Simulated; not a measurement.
# In: response to strain

Aim: deform In (equal xy, yz and zx engineering shear strains of +3 %) and compute stress, forces and field gradients with LAPW, PAW and all-electron datasets made for the crystal.

Computed with an electronic-structure code (DFT PBEsol, scalar-relativistic, unless a step's input says otherwise).

**1. Starting point**

The structure is trigonal, space group R-3m (No. 166). The conventional cell has a = 3.339 Å, b = 3.339 Å, c = 24.622 Å, α = 90.00°, β = 90.00°, γ = 120.00°. In (site symmetry -3m) is surrounded by 12 In at 3.34 to 3.35 Å. In (site symmetry 3m) has 12 In at 3.34 to 3.35 Å in its first shell of neighbours.

Structure file:

```cif
data_structure
_symmetry_space_group_name_H-M 'R-3m:H'
_symmetry_Int_Tables_number 166
_cell_length_a 3.3393
_cell_length_b 3.3393
_cell_length_c 24.6224
_cell_angle_alpha 90.000
_cell_angle_beta 90.000
_cell_angle_gamma 120.000
_cell_volume 237.77
loop_
_atom_site_label
_atom_site_type_symbol
_atom_site_symmetry_multiplicity
_atom_site_Wyckoff_symbol
_atom_site_fract_x
_atom_site_fract_y
_atom_site_fract_z
_atom_site_occupancy
In1 In 3 a 0.00000 0.00000 0.00000 1
In2 In 6 c 0.00000 0.00000 0.77801 1
```

The file gives the conventional cell by its symmetry; the runs use the cell typed in the input.

Atoms are numbered in the order of the input: In1, In2, In3.

**2. The deformed structure**

Space group R-3m before, P-1 after.

**3. All-electron LAPW**

File input.yaml:

```yaml
crystal:
  lattice:
    - [1.8072082443, 1.1121217665, 8.2469672812]
    - [-1.5320653889, 1.062032662, 8.1968781767]
    - [0.0941929908, -1.8048185823, 8.178544292]
  atoms:
    - { symbol: In, position: [0.0, 0.0, 0.0] }
    - { symbol: In, position: [0.77801224, 0.77801224, 0.77801224] }
    - { symbol: In, position: [0.22198776, 0.22198776, 0.22198776] }
kpoints:
  mp_grid: { grid: [14, 14, 14] }
  band_path:
    path:
      - [0.0, 0.0, 0.0]
      - [-0.5, -0.5, -0.5]
      - [0.5, 0.0, 0.0]
      - [0.0, 0.0, 0.0]
      - [0.0, 0.0, 0.5]
      - [0.0, -0.5, 0.0]
      - [0.0, 0.0, 0.0]
      - [0.5, 0.0, 0.5]
      - [-0.5, -0.5, 0.0]
    npoints: 5
scf:
  occupations: { method: fermi_dirac, width: 0.05 }
hamiltonian:
  xc: pbesol
  pseudopotentials: { kind: all_electron, lapw: { basis_error: 0.0005 } }
output:
  forces: true
  stress: true
  eigenvalues: true
```

Run with:

```console
$ dft run input.yaml --threads 1 --pin off --max-ram 6144MiB --backend cpu --events-out ev --progress --plain --runs-dir out
```

What it wrote:

```text
LAPW: plane waves up to 7.028 Å⁻¹, error target 5.0e-4 eV per atom; small_component_spin mean_spin; In in spheres of 1.644 Å, 21 of its electrons in bands, Dirac shells []
Engine: dft
Pseudopotentials: kind: all_electron
Pseudopotential: In, LAPW, valence charge 21, Koelling and Harmon's equation, gaussian nucleus
Functional definition: PBEsol
  exchange = pbesol_x
  correlation = pbesol_c
Crystal: 3 atoms, lattice volume = 79.205 Å³
Basis set: ecut = 188.19769988574552 eV, 469 PW (Γ), FFT grids on a1−a2, a2−a3, a3, exchange–correlation at level 2
Bands: 38, of which v1, the nominal top of the filled ones, is band 32 counted from 1 (31 counted from 0)
Symmetry: 2 space group operations
Space group: P-1 (ITA 2), of the structure as read, at distance tolerance 4.3e-5 Å
k-points: 1376 of 2744
Non-local potential: In, projectors of the file, none
Initial density: superposition of atomic densities (chi_scale 0.1, normalization cell)
Initial wavefunctions: plane waves of lowest kinetic energy (no species holds an atomic orbital)
Functional: x = pbesol(κ = 0.804, μ = 0.12345679012345678), c = pbesol(β = 0.046)
iter 1 solved again at ethr=3.30e-5 eV; its pass at ethr=1.00e-1 eV (dr2=2.08e-2 eV) is discarded
SCF iter   1: F=—  HF=-479920.753738 eV  |F-HF|=—  |Δ(HF+E_count)|=         —  Δρ=5.97e-3  dr2=2.10e-2  ethr=3.30e-5  ⟨swp⟩=3.2  Hψ=366708  notcnv=0
preconditioner: auto → Kerker (q_TF=auto, 2.626 Å⁻¹)  [metal: Δε(μ)=0.001 eV  Ē_g=15.680 eV  σ=0.050 eV  W_gap=0.00  n_scr=30 (ndim 8)  ℏωp=26.1 eV  f_vac=0.000  D(μ)=1.47/eV (n_scr^D=4)]
SCF iter   2: F=—  HF=-479920.663276 eV  |F-HF|=—  |Δ(HF+E_count)|=   9.05e-2  Δρ=3.26e-3  dr2=7.97e-3  ethr=3.30e-5  ⟨swp⟩=2.0  Hψ=161073  notcnv=0
SCF iter   3: F=—  HF=-479920.655995 eV  |F-HF|=—  |Δ(HF+E_count)|=   7.28e-3  Δρ=2.18e-3  dr2=4.13e-3  ethr=1.26e-5  ⟨swp⟩=2.0  Hψ=159962  notcnv=0
SCF iter   4: F=—  HF=-479920.654756 eV  |F-HF|=—  |Δ(HF+E_count)|=   1.24e-3  Δρ=9.33e-4  dr2=9.86e-4  ethr=6.56e-6  ⟨swp⟩=2.0  Hψ=160014  notcnv=0
iter 5 solved again at ethr=1.00e-7 eV; its pass at ethr=1.57e-6 eV (dr2=6.31e-5 eV) is discarded
SCF iter   5: F=—  HF=-479920.654914 eV  |F-HF|=—  |Δ(HF+E_count)|=   1.57e-4  Δρ=2.22e-4  dr2=6.30e-5  ethr=1.00e-7  ⟨swp⟩=2.0  Hψ=267144  notcnv=0
SCF iter   6: F=—  HF=-479920.654917 eV  |F-HF|=—  |Δ(HF+E_count)|=   2.93e-6  Δρ=5.52e-5  dr2=3.30e-6  ethr=1.00e-7  ⟨swp⟩=2.0  Hψ=159970  notcnv=0
SCF iter   7: F=—  HF=-479920.654917 eV  |F-HF|=—  |Δ(HF+E_count)|=   2.93e-8  Δρ=1.52e-5  dr2=2.63e-7  ethr=5.23e-9  ⟨swp⟩=2.0  Hψ=159971  notcnv=0
SCF iter   8: F=—  HF=-479920.654917 eV  |F-HF|=—  |Δ(HF+E_count)|=   1.86e-9  Δρ=7.02e-6  dr2=1.91e-7  ethr=4.18e-10  ⟨swp⟩=2.0  Hψ=159970  notcnv=0
SCF iter   9: F=-479920.654916 eV  HF=-479920.654916 eV  |F-HF|=9.49e-9  |Δ(HF+E_count)|=   9.17e-8  Δρ=3.57e-6  dr2=1.60e-8  ethr=3.03e-10  ⟨swp⟩=2.0  Hψ=159971  notcnv=0
SCF 1 converged in 9 iterations: F = -479920.654916 eV  dr2 = 1.60e-8
NSCF: frozen V_eff on 41 k-points
SCF converged after 9 iterations
Free energy (F): -479920.654916 eV
Harris-Foulkes:  -479920.654916 eV  (|F-HF|=9.49e-9)
Internal energy: -479920.642844 eV  (E = F + TS)
E sigma→0 (E₀):  -479920.648880 eV
Entropy (-TS):   -0.012072 eV (-4.024 meV/atom)
Fermi energy:    13.225567 eV
--- Per-component energies (eV) ---
  E_band       = -1653.942093
  E_kinetic    = 503692.141857
  E_xc         = -12837.987504
  E_electrostatic = -970774.797197  (all electrons and nuclei)
  E_smearing   = -0.012072  (= −TS)
  E_closure    = 0.000000  (closes the sum)
  E_atoms      = -479911.786467  (free atoms, spherical and without spin; not in F)
  Σ components = -479920.654916   (vs F -479920.654916, Δ=0.00e0)
  Basis errors (estimates in eV, not in F): energy 1.1e-4 per atom: plane waves 1.1e-4 (5.4e-5 summed), levels above the bands 1.5e-47, relativity 7.4e-9, radial functions 1.8e-6, core shells 7.5e-10; eigenvalues (radial functions only) 6.8e-7; not estimated: angular momenta, meshes, grids; target (lapw.basis_error) 5.0e-4; muffin-tin radii In 1.644 Å
--- Forces (eV/Å), atoms counted from 1 ---
  atom   1  In     0.00000000     0.00000000     0.00000000
  atom   2  In    -0.01241280    -0.00572944    -0.00834761
  atom   3  In     0.01241280     0.00572944     0.00834761
  max |Σ_I F_I| component: 0.00e0 eV/Å
--- Stress (GPa, compression-positive) ---
       -1.456412      -0.047131      -0.087907
       -0.047131      -1.063687      -0.025383
       -0.087907      -0.025383      -0.946824
  P = ⅓ Tr σ = -1.1556 GPa (-11.556 kbar)
--- Band table (eV; the first three rows and the last of 1376) ---
  k-point 0: bands = ["-102.0311", "-102.0251", "-102.0249", "-60.5538", "-60.5500", "-60.5472", "-60.5471", "-60.5452", "-60.5448", "-60.5422", "-60.5416", "-60.5414", "-1.3800", "-1.3686", "-1.3505", "-1.3239", "-1.3202", "-1.3090", "-1.2967", "-1.2712", "-1.2622", "-1.1953", "-1.1820", "-1.0715", "-1.0665", "-1.0516", "-1.0284", "3.7148", "6.1644", "6.1888", "13.7075", "13.7261", "21.5859", "21.8661", "22.1450", "22.2552", "23.0630", "23.6999"]
  k-point 1: bands = ["-102.0310", "-102.0251", "-102.0249", "-60.5538", "-60.5501", "-60.5475", "-60.5470", "-60.5453", "-60.5448", "-60.5424", "-60.5419", "-60.5415", "-1.3722", "-1.3665", "-1.3492", "-1.3235", "-1.3096", "-1.2970", "-1.2903", "-1.2639", "-1.2573", "-1.2020", "-1.1860", "-1.0825", "-1.0662", "-1.0500", "-1.0364", "3.8157", "6.1299", "6.4283", "13.5211", "14.1021", "20.6228", "20.8999", "21.2026", "21.8165", "22.8838", "23.3835"]
  k-point 2: bands = ["-102.0310", "-102.0250", "-102.0248", "-60.5538", "-60.5505", "-60.5482", "-60.5470", "-60.5458", "-60.5449", "-60.5429", "-60.5425", "-60.5416", "-1.3893", "-1.3582", "-1.3289", "-1.3220", "-1.2977", "-1.2687", "-1.2597", "-1.2396", "-1.2368", "-1.2160", "-1.1905", "-1.1034", "-1.0725", "-1.0559", "-1.0435", "4.1202", "6.2893", "6.8829", "13.5177", "14.6636", "18.4618", "19.0422", "20.2234", "20.9755", "21.7904", "22.6028"]
  k-point 1375: bands = ["-102.0311", "-102.0251", "-102.0249", "-60.5540", "-60.5502", "-60.5472", "-60.5464", "-60.5453", "-60.5443", "-60.5422", "-60.5420", "-60.5417", "-1.3949", "-1.3578", "-1.3437", "-1.3272", "-1.3239", "-1.3018", "-1.2970", "-1.2754", "-1.2658", "-1.1677", "-1.1411", "-1.1335", "-1.1193", "-1.0231", "-1.0036", "4.3111", "4.3313", "8.8553", "9.8528", "19.0001", "19.0455", "21.3393", "21.6978", "22.4879", "22.7100", "23.0422"]
```

Wall time 11 min (1 thread of Arm Neoverse V1, shared host); peak memory 4.6 GiB.

Result: pressure -1.16 GPa; no gap; largest force 0.016 eV/Å.

**4. PAW on the default files**

File input.yaml:

```yaml
crystal:
  lattice:
    - [1.8072082443, 1.1121217665, 8.2469672812]
    - [-1.5320653889, 1.062032662, 8.1968781767]
    - [0.0941929908, -1.8048185823, 8.178544292]
  atoms:
    - { symbol: In, position: [0.0, 0.0, 0.0] }
    - { symbol: In, position: [0.77801224, 0.77801224, 0.77801224] }
    - { symbol: In, position: [0.22198776, 0.22198776, 0.22198776] }
kpoints:
  mp_grid: { grid: [14, 14, 14] }
scf:
  occupations: { method: fermi_dirac, width: 0.05 }
hamiltonian:
  xc: pbesol
  pseudopotentials: { kind: paw }
output:
  forces: true
  stress: true
  eigenvalues: true
  efg: { contact_densities: true }
  write_density: true
  write_potential: true
  elf: true
  volumetric_format: npy
```

Run with:

```console
$ dft run input.yaml --threads 1 --pin off --max-ram 6144MiB --backend cpu --events-out ev --progress --plain --runs-dir out
```

What it wrote:

```text
basis.fft_grid_basis auto: the FFT boxes are laid along the combinations [[1, -1, 0], [0, 1, 0], [0, -1, 1]] of the cell's own vectors, 3.340, 8.406 and 3.296 Å long. The dense box has 24×60×24 points. Along the cell's own vectors, as sized, it would have 60×60×60, 6.25 times as many. basis.fft_grid_basis: typed keeps the cell's own vectors: state it where this run's energies or levels are differenced outside the engine with another run's, or held beside a run that keeps those vectors. Those combinations have planes normal to reciprocal vector 3, as the cell's own vectors have. Each planar average written beside output.write_density, output.write_potential has a row for each plane of the box: 24. The volumetric files lie along those combinations, not along the cell's own vectors: a cube or XSF file states them, and fields.json those of NumPy files.
In: output.efg is read without spin–orbit coupling, which moves field gradients at and beside such atoms by some per cent and up to a factor of two; PAW files take it under magnetization.noncollinear and magnetization.spin_orbit
[... 1 set-up line as earlier in the session ...]
Pseudopotentials: kind: paw
Pseudopotential: In, paw, valence charge 13, recommended cutoff 420 eV (normal)
[... 3 set-up lines as earlier in the session ...]
Crystal: 3 atoms, lattice volume = 79.205 Å³
Basis set: ecut = 420 eV, 1569 PW (Γ), FFT grids on a1−a2, a2, −a2+a3, exchange–correlation on 48×120×48 points (8 copies of the dense FFT grid, shifted against one another)
Bands: 24, of which v1, the nominal top of the filled ones, is band 20 counted from 1 (19 counted from 0)
[... 2 set-up lines as earlier in the session ...]
k-points: 1376 of 2744
Non-local potential: In, projectors of the file, l = 0: 2, l = 1: 2, l = 2: 2, l = 3: 2
PAW form: soft (Blöchl's): semilocal exchange-correlation on the pseudo side does not see the compensation charge
PAW frozen core: In, regenerated for the run's functional, and the local potential with it (the file was generated under x = pbe(κ = 0.804, μ = 0.2195149727645171), c = pbe(β = 0.06672455060314922))
PAW one-centre angular grid: In, 590 points (default); XC on 64 Gauss nodes
Initial density: superposition of atomic densities (neutral atoms: chi_scale 0, normalization atom), corrected by the library's trained network
Initial wavefunctions: pseudopotential atomic-orbital guess
[... 1 set-up line as earlier in the session ...]
SCF iter   1: F=—  HF=-16576.206672 eV  |F-HF|=—  |Δ(HF+E_count)|=         —  Δρ=2.89e-3  dr2=6.76e-3  ethr=1.77e-3  ⟨swp⟩=5.9  Hψ=146818  notcnv=0
preconditioner: auto → Kerker (q_TF=auto, 2.424 Å⁻¹)  [metal: Δε(μ)=0.001 eV  Ē_g=15.058 eV  σ=0.050 eV  W_gap=0.00  n_scr=20 (ndim 8)  ℏωp=26.1 eV  f_vac=0.000  D(μ)=1.48/eV (n_scr^D=4)]
SCF iter   2: F=—  HF=-16576.199947 eV  |F-HF|=—  |Δ(HF+E_count)|=   6.73e-3  Δρ=1.39e-3  dr2=1.91e-3  ethr=1.73e-5  ⟨swp⟩=2.5  Hψ=70458  notcnv=0  defer=162
SCF iter   3: F=—  HF=-16576.199198 eV  |F-HF|=—  |Δ(HF+E_count)|=   7.49e-4  Δρ=5.06e-4  dr2=1.24e-4  ethr=4.90e-6  ⟨swp⟩=2.0  Hψ=59384  notcnv=0  defer=162
SCF iter   4: F=—  HF=-16576.199212 eV  |F-HF|=—  |Δ(HF+E_count)|=   1.34e-5  Δρ=4.24e-4  dr2=1.15e-4  ethr=3.19e-7  ⟨swp⟩=2.0  Hψ=59567  notcnv=0  defer=162
SCF iter   5: F=—  HF=-16576.199165 eV  |F-HF|=—  |Δ(HF+E_count)|=   4.72e-5  Δρ=1.73e-4  dr2=1.92e-5  ethr=2.94e-7  ⟨swp⟩=3.0  Hψ=60422  notcnv=0  defer=162
SCF iter   6: F=—  HF=-16576.199157 eV  |F-HF|=—  |Δ(HF+E_count)|=   7.95e-6  Δρ=2.83e-5  dr2=5.22e-7  ethr=4.91e-8  ⟨swp⟩=2.0  Hψ=55116  notcnv=0  defer=162
SCF iter   7: F=-16576.199156 eV  HF=-16576.199156 eV  |F-HF|=5.18e-9  |Δ(HF+E_count)|=   2.73e-7  Δρ=2.66e-6  dr2=7.36e-9  ethr=2.56e-10  ⟨swp⟩=9.9  Hψ=254099  notcnv=0
SCF 1 converged in 7 iterations: F = -16576.199156 eV  dr2 = 7.36e-9
SCF converged after 7 iterations
Free energy (F): -16576.199156 eV
Harris-Foulkes:  -16576.199156 eV  (|F-HF|=5.18e-9)
Internal energy: -16576.187084 eV  (E = F + TS)
E sigma→0 (E₀):  -16576.193120 eV
Entropy (-TS):   -0.012073 eV (-4.024 meV/atom)
Fermi energy:    9.969305 eV
--- Per-component energies (eV) ---
  E_band       = -78.979327
  E_kinetic    = 724.402903
  E_local      = -3245.645744  (includes V_loc(G=0)·N_el)
  E_nonlocal   = 1102.064738
  E_hartree    = 1268.290866
  E_xc         = -642.226948
  E_vxc        = -301.298365  (∫ρ·V_xc dr)
  E_paw        = -12243.770579  (= ΣΔE_a)
  E_vpaw       = -895.088944  (= ΣTr[D̂ρ^β])
  E_aug_tail   = 0.000074  (compensation charges beyond the density's cutoff)
  E_ewald      = -3540.010101
  E_core_change = 0.707707  (= ΣΔE_core)
  E_smearing   = -0.012073  (= −TS)
  E_closure    = 0.000000  (closes the sum)
  Σ components = -16576.199156   (vs F -16576.199156, Δ=0.00e0)
--- Forces (eV/Å), atoms counted from 1 ---
  atom   1  In     0.00000000     0.00000000     0.00000000
  atom   2  In    -0.01242207    -0.00572671    -0.00841525
  atom   3  In     0.01242207     0.00572671     0.00841525
  max |Σ_I F_I| component: 0.00e0 eV/Å
--- Stress (GPa, compression-positive) ---
       -1.460787      -0.047361      -0.088029
       -0.047361      -1.068076      -0.025443
       -0.088029      -0.025443      -0.951176
  P = ⅓ Tr σ = -1.1600 GPa (-11.600 kbar)
--- PAW observables at the nuclei: V_zz in 10²¹ V/m², potentials from the cell's mean, atoms counted from 1 ---
  atom   1  In V_zz =    +1.406812   η = 0.4082   by run symmetry: allowed
            electrostatic potential = -7939.979295 V   contact ρ = 1131428.593165 e/Å³
  atom   2  In V_zz =    +1.144391   η = 0.2833   by run symmetry: allowed
            electrostatic potential = -7939.983663 V   contact ρ = 1131427.111113 e/Å³
  atom   3  In V_zz =    +1.144391   η = 0.2833   by run symmetry: allowed
            electrostatic potential = -7939.983663 V   contact ρ = 1131427.111113 e/Å³
--- Band table (eV; the first three rows and the last of 1376) ---
  k-point 0: bands = ["-4.6381", "-4.6267", "-4.6087", "-4.5824", "-4.5784", "-4.5674", "-4.5549", "-4.5297", "-4.5205", "-4.4536", "-4.4403", "-4.3299", "-4.3249", "-4.3099", "-4.2865", "0.4589", "2.9084", "2.9327", "10.4512", "10.4698", "18.3296", "18.6100", "18.8891", "18.9989"]
  k-point 1: bands = ["-4.6304", "-4.6246", "-4.6074", "-4.5818", "-4.5680", "-4.5553", "-4.5485", "-4.5223", "-4.5157", "-4.4603", "-4.4443", "-4.3409", "-4.3246", "-4.3084", "-4.2946", "0.5597", "2.8738", "3.1722", "10.2648", "10.8458", "17.3665", "17.6436", "17.9464", "18.5603"]
  k-point 2: bands = ["-4.6475", "-4.6165", "-4.5870", "-4.5802", "-4.5561", "-4.5269", "-4.5180", "-4.4980", "-4.4953", "-4.4744", "-4.4488", "-4.3617", "-4.3308", "-4.3141", "-4.3018", "0.8642", "3.0332", "3.6268", "10.2614", "11.4073", "15.2055", "15.7859", "16.9671", "17.7191"]
  k-point 1375: bands = ["-4.6530", "-4.6162", "-4.6019", "-4.5855", "-4.5820", "-4.5602", "-4.5553", "-4.5335", "-4.5243", "-4.4262", "-4.3994", "-4.3917", "-4.3776", "-4.2815", "-4.2618", "1.0551", "1.0754", "5.5990", "6.5966", "15.7438", "15.7892", "18.0832", "18.4417", "19.2320"]
```

Run time: 3.4 min. Hardware: 1 thread of Arm Neoverse V1, shared host; peak memory 1.8 GiB.

This run gives: pressure -1.16 GPa; no gap; largest force 0.016 eV/Å; Vzz In1 1.41 (η = 0.41), In2 1.14 (η = 0.28) (10²¹ V/m²).

Density in a lattice plane of the grid's cell (edges 3.34 and 3.30 Å, at 0.000 of the third edge), which holds In.

Ten even steps from ' ' (0.10 e/Å³) to '@' (12.94 e/Å³):
```
%%%%##++--::..                        ..::--++##
******++--::..                          ..::--==
--======--::..                            ....::
::::::::::....                                ..
  ..........                                    
                                                
                                                
                                                
                                                
                                                
                                                
                                                
                                                
                                                
                                      ..........
::..                                ....::::::::
--::....                            ..::--======
**==--::..                          ..::--++****
%%##++--::..                        ..::--++##%%
@@%%##++--..                          ..--++##%%
```
Columns run along the first of these edges and rows up along the second, over one cell in 24 and 20 even steps from the bottom left corner. Atoms in the plane (fractional): In at (0.00, 0.00).

ELF in the same plane.

Ten even steps from '0' (0.00) to '9' (0.29):
```
000025898889999888986210
000025899889989988998631
211236899889988998899864
654457999889988899888997
988889999889988889988899
999999998889988888999888
888999888889888888899988
988888888899888888889999
999988889998888888899999
999999999888888899999999
999999888888889998888999
999998888888899888888888
888999888888898888899988
988899988888998889999999
999888998888998899998888
679988899888998899975445
246899889988998899863211
013689988998998899852000
001268988899998889852000
000137998899999889973100
```
Columns run along the first of these edges and rows up along the second, over one cell in 24 and 20 even steps from the bottom left corner. Atoms in the plane (fractional): In at (0.00, 0.00).

Both are smooth fields of the valence electrons: close to the nuclei they are not physical.

(Part 1 of 2 ends here.)
